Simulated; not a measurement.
# La4HfO: one candidate of a structure search, part 3 of 3

Aim: relax a trial structure of La4HfO and see where it ends.

DFT PBE, scalar-relativistic, plane waves, PAW. Earlier steps stand in the parts before.

**4. Final relaxation**

The end of the coarse run is made exact in the group found at a tolerance of 0.06 Å and reduced to its primitive cell.

File input.yaml:

```yaml
crystal:
  lattice:
    - [0.0, 4.4795369813, 4.4795369813]
    - [4.4795369813, 0.0, 4.4795369813]
    - [4.4795369813, 4.4795369813, 0.0]
  atoms:
    - { symbol: La, position: [0.3754165324, 0.8737504027, 0.3754165324] }
    - { symbol: La, position: [0.3754165324, 0.3754165324, 0.3754165324] }
    - { symbol: La, position: [0.8737504027, 0.3754165324, 0.3754165324] }
    - { symbol: La, position: [0.3754165324, 0.3754165324, 0.8737504027] }
    - { symbol: Hf, position: [0.75, 0.75, 0.75] }
    - { symbol: O, position: [0.0, 0.0, 0.0] }
basis:
  ecutwfc: 420
kpoints:
  mp_grid: { grid: [8, 8, 8] }
hamiltonian:
  xc: pbe
scf:
  occupations: { method: gaussian, width: 0.1 }
output:
  forces: true
  stress: true
  eigenvalues: true
relax:
  adjacent_minimum: "off"
  f_tol: 0.01
  max_steps: 80
  cell: { stress_tol: 0.05 }
```

The run is started by

```bash
dft run input.yaml --threads 1 --pin off --max-ram 2560MiB --backend cpu --events-out ev --progress --plain --runs-dir out
```

What it wrote:

```text
Warning: RAYON_NUM_THREADS=1 ignored (pool sized by the plan → 1); use --threads N
Engine: dft, x86_64-unknown-linux-gnu
Pseudopotentials: kind: paw
Pseudopotential: La, paw, valence charge 11, recommended cutoff 420 eV (normal), La.paw
Pseudopotential: Hf, paw, valence charge 26, recommended cutoff 420 eV (normal), Hf.paw
Pseudopotential: O, paw, valence charge 6, recommended cutoff 420 eV (normal), O.paw
Functional definition: PBE
  parameter kappa = 0.804
  parameter beta = 0.06672455060314922
  exchange = pbe_x(kappa = kappa, mu = beta*pi^2/3)
  correlation = pbe_c(beta = beta)
Crystal: 6 atoms, lattice volume = 179.775 Å³
Basis set: ecut = 420 eV, 3527 PW (Γ), exchange–correlation on 90×90×90 points (8 copies of the dense FFT grid, shifted against one another)
Bands: 46, of which v1, the nominal top of the filled ones, is band 38 counted from 1 (37 counted from 0)
Symmetry: 24 space group operations
Space group: F-43m (ITA 216), of the structure as read, at distance tolerance 5.6e-5 Å
k-points: 29 of 512 (time reversal used)
Non-local potential: La, projectors of the file, l = 0: 3, l = 1: 2, l = 2: 2, l = 3: 3
Non-local potential: Hf, projectors of the file, l = 0: 3, l = 1: 2, l = 2: 2, l = 3: 3
Non-local potential: O, projectors of the file, l = 0: 2, l = 1: 2, l = 2: 1
PAW form: soft (Blöchl's): semilocal exchange-correlation on the pseudo side does not see the compensation charge
PAW one-centre angular grid: La, 590 points (default); XC on 64 Gauss nodes
PAW one-centre angular grid: Hf, 590 points (default); XC on 64 Gauss nodes
PAW one-centre angular grid: O, 110 points (default); XC on 64 Gauss nodes
Initial density: superposition of atomic densities (neutral atoms: chi_scale 0, normalization atom), corrected by the library's trained network
Initial wavefunctions: pseudopotential atomic-orbital guess
Functional: x = pbe(κ = 0.804, μ = 0.2195149727645171), c = pbe(β = 0.06672455060314922)
SCF iter   1: F=—  HF=-41282.440809 eV  |F-HF|=—  |Δ(HF+E_count)|=         —  Δρ=1.33e-2  dr2=6.60e-1  ethr=1.77e-3  ⟨swp⟩=5.9  Hψ=5462  notcnv=0
preconditioner: auto → Kerker (q_TF=auto, 2.364 Å⁻¹)  [metal: Δε(μ)=0.012 eV  Ē_g=11.204 eV  σ=0.100 eV  W_gap=0.07  n_scr=50 (ndim 8)  ℏωp=21.5 eV  f_vac=0.000  D(μ)=10.99/eV (n_scr^D=112)]
SCF iter   2: F=—  HF=-41282.389619 eV  |F-HF|=—  |Δ(HF+E_count)|=   5.12e-2  Δρ=4.09e-3  dr2=7.14e-2  ethr=8.68e-4  ⟨swp⟩=2.0  Hψ=1858  notcnv=0  defer=23
SCF iter   3: F=—  HF=-41282.383972 eV  |F-HF|=—  |Δ(HF+E_count)|=   5.65e-3  Δρ=1.68e-3  dr2=5.44e-3  ethr=9.39e-5  ⟨swp⟩=2.0  Hψ=1505  notcnv=0  defer=23
SCF iter   4: F=—  HF=-41282.385064 eV  |F-HF|=—  |Δ(HF+E_count)|=   1.09e-3  Δρ=6.78e-4  dr2=1.16e-3  ethr=7.16e-6  ⟨swp⟩=2.0  Hψ=2384  notcnv=0  defer=23
SCF iter   5: F=—  HF=-41282.384284 eV  |F-HF|=—  |Δ(HF+E_count)|=   7.81e-4  Δρ=2.75e-4  dr2=1.47e-4  ethr=1.53e-6  ⟨swp⟩=2.0  Hψ=2404  notcnv=0  defer=23
SCF iter   6: F=—  HF=-41282.384348 eV  |F-HF|=—  |Δ(HF+E_count)|=   6.40e-5  Δρ=9.49e-5  dr2=1.97e-5  ethr=1.94e-7  ⟨swp⟩=2.0  Hψ=1731  notcnv=0  defer=23
SCF iter   7: F=—  HF=-41282.384448 eV  |F-HF|=—  |Δ(HF+E_count)|=   1.01e-4  Δρ=2.39e-5  dr2=1.38e-6  ethr=2.60e-8  ⟨swp⟩=2.0  Hψ=2292  notcnv=0  defer=31
SCF iter   8: F=—  HF=-41282.384449 eV  |F-HF|=—  |Δ(HF+E_count)|=   4.58e-7  Δρ=7.01e-6  dr2=1.37e-7  ethr=1.82e-9  ⟨swp⟩=2.1  Hψ=1731  notcnv=0  defer=31
SCF iter   9: F=-41282.384449 eV  HF=-41282.384449 eV  |F-HF|=5.38e-9  |Δ(HF+E_count)|=   4.33e-8  Δρ=2.07e-6  dr2=9.62e-9  ethr=1.32e-10  ⟨swp⟩=12.0  Hψ=5910  notcnv=0
SCF 1 converged in 9 iterations: F = -41282.384449 eV  dr2 = 9.62e-9
relax step   1: F+E_penalty+E_count = -41282.38444876 eV  Δ(F+E_penalty+E_count) = +0.000e0 eV  max|allowed force component| = 9.229e-2 eV/Å  Δτ_max = 0.0000 Å  P = -0.342 GPa  Ω = 179.775 Å³  (9 SCF iters, dr2 threshold 1.00e-7 eV, accepted)
Crystal: 6 atoms, lattice volume = 177.961 Å³
Basis set: ecut = 420 eV, 3479 PW (Γ), exchange–correlation on 90×90×90 points (8 copies of the dense FFT grid, shifted against one another)
Initial density: handed on by an earlier stage of this run
Initial wavefunctions: those handed on with the density
iter 1 solved again at ethr=2.68e-4 eV; its pass at ethr=3.10e-3 eV (dr2=2.03e-1 eV) is discarded
SCF iter   1: F=—  HF=-41282.426267 eV  |F-HF|=—  |Δ(HF+E_count)|=         —  Δρ=5.94e-3  dr2=2.08e-1  ethr=2.68e-4  ⟨swp⟩=1.1  Hψ=6051  notcnv=0
preconditioner: auto → Kerker (q_TF=auto, 2.368 Å⁻¹)  [metal: Δε(μ)=0.025 eV  Ē_g=11.184 eV  σ=0.100 eV  W_gap=0.14  n_scr=50 (ndim 8)  ℏωp=21.6 eV  f_vac=0.000  D(μ)=10.39/eV (n_scr^D=112)]
SCF iter   2: F=—  HF=-41282.400329 eV  |F-HF|=—  |Δ(HF+E_count)|=   2.59e-2  Δρ=2.63e-3  dr2=5.16e-2  ethr=2.68e-4  ⟨swp⟩=1.6  Hψ=1364  notcnv=0
SCF iter   3: F=—  HF=-41282.392135 eV  |F-HF|=—  |Δ(HF+E_count)|=   8.19e-3  Δρ=4.49e-4  dr2=7.71e-4  ethr=6.79e-5  ⟨swp⟩=2.2  Hψ=1928  notcnv=0  defer=2
SCF iter   4: F=—  HF=-41282.392061 eV  |F-HF|=—  |Δ(HF+E_count)|=   7.34e-5  Δρ=1.91e-4  dr2=1.85e-4  ethr=1.01e-6  ⟨swp⟩=2.4  Hψ=2315  notcnv=0  defer=2
SCF iter   5: F=—  HF=-41282.392108 eV  |F-HF|=—  |Δ(HF+E_count)|=   4.70e-5  Δρ=7.94e-5  dr2=2.88e-5  ethr=2.43e-7  ⟨swp⟩=2.0  Hψ=2041  notcnv=0  defer=2
SCF iter   6: F=—  HF=-41282.392107 eV  |F-HF|=—  |Δ(HF+E_count)|=   1.13e-6  Δρ=5.75e-5  dr2=9.53e-6  ethr=3.79e-8  ⟨swp⟩=2.0  Hψ=2444  notcnv=0  defer=2
SCF iter   7: F=—  HF=-41282.392101 eV  |F-HF|=—  |Δ(HF+E_count)|=   5.74e-6  Δρ=1.66e-5  dr2=9.06e-7  ethr=1.25e-8  ⟨swp⟩=2.0  Hψ=2431  notcnv=0  defer=2
SCF iter   8: F=-41282.392101 eV  HF=-41282.392101 eV  |F-HF|=2.74e-8  |Δ(HF+E_count)|=   6.74e-8  Δρ=4.72e-6  dr2=7.07e-8  ethr=7.00e-10  ⟨swp⟩=9.0  Hψ=6292  notcnv=0
SCF 2 converged in 8 iterations: F = -41282.392101 eV  dr2 = 7.07e-8
relax step   2: F+E_penalty+E_count = -41282.39210135 eV  Δ(F+E_penalty+E_count) = -7.653e-3 eV  max|allowed force component| = 2.255e-2 eV/Å  Δτ_max = 0.0206 Å  P = +0.054 GPa  Ω = 177.961 Å³  energy of the carried Pulay correction = +8.188e-4 eV  (8 SCF iters, dr2 threshold 5.32e-7 eV, accepted)
Crystal: 6 atoms, lattice volume = 178.190 Å³
iter 1 solved again at ethr=8.29e-6 eV; its pass at ethr=3.10e-3 eV (dr2=6.30e-3 eV) is discarded
SCF iter   1: F=—  HF=-41282.393473 eV  |F-HF|=—  |Δ(HF+E_count)|=         —  Δρ=9.74e-4  dr2=6.54e-3  ethr=8.29e-6  ⟨swp⟩=1.3  Hψ=5513  notcnv=0
preconditioner: auto → Kerker (q_TF=auto, 2.367 Å⁻¹)  [metal: Δε(μ)=0.020 eV  Ē_g=11.187 eV  σ=0.100 eV  W_gap=0.11  n_scr=50 (ndim 8)  ℏωp=21.5 eV  f_vac=0.000  D(μ)=10.53/eV (n_scr^D=112)]
SCF iter   2: F=—  HF=-41282.392554 eV  |F-HF|=—  |Δ(HF+E_count)|=   9.18e-4  Δρ=4.67e-4  dr2=1.73e-3  ethr=8.29e-6  ⟨swp⟩=1.9  Hψ=1410  notcnv=0
SCF iter   3: F=—  HF=-41282.392263 eV  |F-HF|=—  |Δ(HF+E_count)|=   2.91e-4  Δρ=8.27e-5  dr2=1.86e-5  ethr=2.28e-6  ⟨swp⟩=2.1  Hψ=1946  notcnv=0
SCF iter   4: F=—  HF=-41282.392334 eV  |F-HF|=—  |Δ(HF+E_count)|=   7.12e-5  Δρ=3.39e-5  dr2=5.28e-6  ethr=2.45e-8  ⟨swp⟩=2.0  Hψ=2307  notcnv=0
SCF iter   5: F=—  HF=-41282.392333 eV  |F-HF|=—  |Δ(HF+E_count)|=   9.75e-7  Δρ=2.04e-5  dr2=1.79e-6  ethr=6.95e-9  ⟨swp⟩=2.0  Hψ=2434  notcnv=0
SCF iter   6: F=—  HF=-41282.392333 eV  |F-HF|=—  |Δ(HF+E_count)|=   8.78e-7  Δρ=9.04e-6  dr2=2.84e-7  ethr=2.35e-9  ⟨swp⟩=2.0  Hψ=2440  notcnv=0
SCF iter   7: F=-41282.392333 eV  HF=-41282.392333 eV  |F-HF|=1.53e-8  |Δ(HF+E_count)|=   7.79e-9  Δρ=2.80e-6  dr2=2.83e-8  ethr=4.18e-11  ⟨swp⟩=4.9  Hψ=6524  notcnv=0
SCF 3 converged in 7 iterations: F = -41282.392333 eV  dr2 = 2.83e-8
relax step   3: F+E_penalty+E_count = -41282.39233252 eV  Δ(F+E_penalty+E_count) = -2.312e-4 eV  max|allowed force component| = 1.239e-3 eV/Å  Δτ_max = 0.0041 Å  P = -0.003 GPa  Ω = 178.190 Å³  energy of the carried Pulay correction = +7.149e-4 eV  (7 SCF iters, dr2 threshold 3.18e-8 eV, accepted)
Initial wavefunctions: pseudopotential atomic-orbital guess (no wavefunctions were taken with the density)
iter 1 solved again at ethr=1.45e-6 eV; its pass at ethr=3.10e-3 eV (dr2=1.10e-3 eV) is discarded
SCF iter   1: F=—  HF=-41282.391567 eV  |F-HF|=—  |Δ(HF+E_count)|=         —  Δρ=2.57e-5  dr2=2.94e-7  ethr=1.45e-6  ⟨swp⟩=3.5  Hψ=9145  notcnv=0
eigensolver tolerance schedule: the retry pair's looser diagonalisation over-reported the residual by 3742.68 of it (diagonalisation noise at an unbounded share of the residual, at the tolerance the schedule requests for it); recorded, not acted on — ethr = c·dr2/N_el stays at c = 1.0e-1
preconditioner: auto → Kerker (q_TF=auto, 2.367 Å⁻¹)  [metal: Δε(μ)=0.018 eV  Ē_g=11.186 eV  σ=0.100 eV  W_gap=0.10  n_scr=50 (ndim 8)  ℏωp=21.5 eV  f_vac=0.000  D(μ)=10.51/eV (n_scr^D=112)]
SCF iter   2: F=—  HF=-41282.391640 eV  |F-HF|=—  |Δ(HF+E_count)|=   7.35e-5  Δρ=1.25e-5  dr2=6.34e-8  ethr=3.87e-10  ⟨swp⟩=3.1  Hψ=3495  notcnv=0
SCF iter   3: F=—  HF=-41282.391641 eV  |F-HF|=—  |Δ(HF+E_count)|=   9.90e-8  Δρ=3.17e-6  dr2=1.54e-8  ethr=8.34e-11  ⟨swp⟩=2.0  Hψ=2002  notcnv=0
SCF iter   4: F=—  HF=-41282.391641 eV  |F-HF|=—  |Δ(HF+E_count)|=   2.09e-9  Δρ=1.56e-6  dr2=4.06e-9  ethr=2.03e-11  ⟨swp⟩=2.0  Hψ=1814  notcnv=0
SCF iter   5: F=—  HF=-41282.391641 eV  |F-HF|=—  |Δ(HF+E_count)|=   1.38e-9  Δρ=5.74e-7  dr2=5.51e-10  ethr=5.34e-12  ⟨swp⟩=2.0  Hψ=1768  notcnv=0
SCF iter   6: F=—  HF=-41282.391641 eV  |F-HF|=—  |Δ(HF+E_count)|=  2.18e-11  Δρ=2.25e-7  dr2=1.31e-10  ethr=1.00e-12  ⟨swp⟩=2.0  Hψ=1819  notcnv=0
SCF iter   7: F=-41282.391641 eV  HF=-41282.391641 eV  |F-HF|=0.00e0  |Δ(HF+E_count)|=  1.46e-11  Δρ=5.80e-8  dr2=1.18e-11  ethr=1.00e-12  ⟨swp⟩=6.8  Hψ=5449  notcnv=0
SCF 4 converged in 7 iterations: F = -41282.391641 eV  dr2 = 1.18e-11
relax step   4: F+E_penalty+E_count = -41282.39164060 eV  Δ(F+E_penalty+E_count) = +6.919e-4 eV  max|allowed force component| = 1.114e-3 eV/Å  Δτ_max = 0.0000 Å  P = -0.009 GPa  Ω = 178.190 Å³  stress off target by 9.21e-3 GPa  SCF on the basis re-selected at this cell (its energy is not comparable with the rows above)  (7 SCF iters)
basis re-selected at this cell: Δ(F+E_penalty+E_count) = +6.919e-4 eV, ΔP = -0.006 GPa vs the last step (what re-selecting the basis moved, of the pressure what is left beyond the Pulay correction that the steps carried, after the strain that the cell walked since its last selection, with what the two solves' SCF thresholds leave and, on support functions, any second-order correction that the steps lacked; it is no measure of the basis error at this ecutwfc). This SCF's stress stands 9.21e-3 GPa from its target on what of the cell is left free (relax.cell.stress_tol is 5.00e-2 GPa) and its largest allowed force component is 1.11e-3 eV/Å (relax.f_tol is 1.00e-2 eV/Å): within both
SCF converged after 7 iterations
Free energy (F): -41282.391641 eV
Harris-Foulkes:  -41282.391641 eV  (|F-HF|=0.00e0)
Internal energy: -41282.339070 eV  (E = F + TS)
E sigma→0 (E₀):  -41282.365355 eV
Entropy (-TS):   -0.052571 eV (-8.762 meV/atom)
Fermi energy:    11.500457 eV
--- Per-component energies (eV) ---
  E_band       = -322.451692
  E_kinetic    = 1377.057466
  E_local      = -8875.632880  (includes V_loc(G=0)·N_el)
  E_nonlocal   = -814.980234
  E_hartree    = 3902.293602
  E_xc         = -932.361467
  E_vxc        = -952.404473  (∫ρ·V_xc dr)
  E_paw        = -28748.467724  (= ΣΔE_a)
  E_vpaw       = 1138.919158  (= ΣTr[D̂ρ^β])
  E_aug_tail   = 0.002236  (compensation charges beyond the density's cutoff)
  E_ewald      = -7190.250069
  E_smearing   = -0.052571  (= −TS)
  E_closure    = 0.000000  (closes the sum)
  Σ components = -41282.391641   (vs F -41282.391641, Δ=0.00e0)
--- Forces (eV/Å), atoms counted from 1 ---
  atom   1  La    -0.00111424     0.00111424    -0.00111424
  atom   2  La     0.00111424     0.00111424     0.00111424
  atom   3  La     0.00111424    -0.00111424    -0.00111424
  atom   4  La    -0.00111424    -0.00111424     0.00111424
  atom   5  Hf     0.00000000    -0.00000000    -0.00000000
  atom   6  O     -0.00000000    -0.00000000    -0.00000000
  max |Σ_I F_I| component: 4.12e-18 eV/Å
--- Stress (GPa, compression-positive) ---
       -0.009213      -0.000000      -0.000000
       -0.000000      -0.009213      -0.000000
       -0.000000      -0.000000      -0.009213
  P = ⅓ Tr σ = -0.0092 GPa (-0.092 kbar)
--- Band table (eV; the first three rows and the last of 29) ---
  k-point 0: bands = ["-51.2238", "-21.4639", "-20.6775", "-20.6775", "-20.6775", "-19.8111", "-19.8111", "-19.8111", "-7.4752", "-5.8249", "-5.8249", "-5.8249", "-5.2388", "-5.2388", "-4.2461", "-3.7061", "-3.7061", "-3.7061", "-3.2693", "-3.2693", "-3.2693", "-1.2139", "-1.2058", "-1.2058", "-1.2058", "-1.1992", "-1.1992", "-1.1992", "7.9982", "8.9712", "9.2990", "9.2990", "9.2990", "10.2239", "10.2239", "10.2239", "11.2569", "11.2569", "11.6376", "11.6376", "11.6376", "12.6102", "12.6102", "12.8276", "12.9313", "12.9313"]
  k-point 1: bands = ["-51.2238", "-21.4444", "-20.7027", "-20.6778", "-20.6778", "-19.8111", "-19.8111", "-19.8106", "-7.3941", "-5.8049", "-5.7848", "-5.7848", "-5.2188", "-5.2188", "-4.2456", "-3.7736", "-3.7736", "-3.7058", "-3.4387", "-3.2909", "-3.2909", "-1.2139", "-1.2058", "-1.2058", "-1.2058", "-1.1992", "-1.1991", "-1.1991", "8.0375", "9.0778", "9.3575", "9.3575", "9.5001", "10.2877", "10.3219", "10.3219", "11.3173", "11.3173", "11.4899", "11.6153", "11.6153", "12.5981", "12.5981", "12.6394", "12.9157", "12.9157"]
  k-point 2: bands = ["-51.2238", "-21.3910", "-20.7696", "-20.6784", "-20.6784", "-19.8111", "-19.8111", "-19.8093", "-7.1841", "-5.7242", "-5.6895", "-5.6895", "-5.1406", "-5.1406", "-4.2547", "-3.9818", "-3.9818", "-3.8766", "-3.7051", "-3.3250", "-3.3250", "-1.2139", "-1.2059", "-1.2059", "-1.2058", "-1.1992", "-1.1990", "-1.1990", "8.1575", "9.3276", "9.5072", "9.5072", "10.0074", "10.3054", "10.5489", "10.5489", "11.3341", "11.3341", "11.4006", "11.7445", "11.7445", "12.3078", "12.5106", "12.5106", "12.9252", "12.9252"]
  k-point 28: bands = ["-51.2238", "-21.1337", "-21.0557", "-20.6826", "-20.6812", "-19.8101", "-19.8095", "-19.8080", "-6.1817", "-6.0426", "-5.3638", "-5.3225", "-4.8850", "-4.7751", "-4.7259", "-4.6996", "-4.1984", "-4.0784", "-4.0775", "-3.6730", "-3.6674", "-1.2139", "-1.2062", "-1.2061", "-1.2056", "-1.1989", "-1.1987", "-1.1986", "8.9695", "9.4837", "9.7247", "10.0079", "10.7593", "10.8670", "10.8686", "11.2057", "11.3463", "11.3840", "11.5934", "11.7166", "11.9534", "12.2426", "12.5236", "12.7635", "12.8390", "12.8519"]
--- Relaxed structure (3 steps of the walk, 3 accepted, 1 SCFs on fresh bases) ---
  F+E_penalty+E_count = -41282.39164060 eV   max|allowed force component| = 1.114e-3 eV/Å   (the final SCF, on the basis selected at the relaxed cell)
  cell:  # Å, volume = 178.1899 Å³
    - [6.369215041119487e-34, 4.4663326056625925, 4.4663326056625925]
    - [4.4663326056625925, 2.496732296118839e-33, 4.4663326056625925]
    - [4.4663326056625925, 4.4663326056625925, 2.904362058750486e-33]
  atoms:
    - { symbol: La, position: [0.3764832373340069, 0.8705502879979795, 0.3764832373340068] }
    - { symbol: La, position: [0.3764832373340069, 0.3764832373340069, 0.3764832373340069] }
    - { symbol: La, position: [0.8705502879979795, 0.3764832373340069, 0.3764832373340068] }
    - { symbol: La, position: [0.3764832373340069, 0.3764832373340069, 0.8705502879979795] }
    - { symbol: Hf, position: [0.75, 0.75, 0.75] }
    - { symbol: O, position: [1.1693908203779481e-17, 1.1548687546777002e-17, 1.1468009403997847e-17] }
```

It took 48 s on 1 thread of AMD EPYC 9R45 (Zen 5), shared host; peak memory 0.58 GiB.

Step by step:

| step | energy from step 1 (eV/cell) | largest force component (eV/Å) | pressure (GPa) | volume (Å³) |
| --- | --- | --- | --- | --- |
| 1 | 0.0000 | 0.0923 | -0.34 | 179.78 |
| 2 | -0.0077 | 0.0225 | 0.05 | 177.96 |
| 3 | -0.0079 | 0.0012 | 0.00 | 178.19 |
| 4 | -0.0072 | 0.0011 | -0.01 | 178.19 |

Step 1 is the start. Step 4 repeats the geometry before it on a plane-wave basis chosen anew for that cell, so its energy need not be comparable with the rows above.

Lengths and angles in the start's conventional setting:

|  | before | after | change |
| --- | --- | --- | --- |
| a (Å) | 8.959 | 8.933 | -0.3 % |
| b (Å) | 8.959 | 8.933 | -0.3 % |
| c (Å) | 8.959 | 8.933 | -0.3 % |
| volume (Å³/atom) | 29.96 | 29.70 | -0.9 % |
| shortest distance (Å) | 3.157 | 3.121 | -1.1 % |
| space group (0.01 Å) | F-43m | F-43m | same |

The run keeps the 24 symmetry operations of the start, so it could not have lowered the symmetry.

**5. What came out**

What follows sums up all 3 parts. Changes of volume or cell count from the first structure of part 1.

```
                                                              quantity                                                                      value
                                symmetry at the end (tolerance 0.05 Å)                                                space group F-43m (No. 216)
                                                     conventional cell  a = 8.933 Å, b = 8.933 Å, c = 8.933 Å, α = 90.00°, β = 90.00°, γ = 90.00°
                                                                volume                                                              29.70 Å³/atom
energy over the elements (uncorrected; H, N, O, F and Cl as molecules)                                                              +0.72 eV/atom
                                                       gap on the mesh                                                               none (metal)
```

In words: The space group F-43m (No. 216) is kept, and the volume per atom grows by 25.6 % from the first guess. With a positive formation energy it can't be a ground state. No finished test with a distortion of lower symmetry is shown, so the end may be a saddle point. These runs have no spin-orbit coupling; with Hf, La it would split and shift bands.
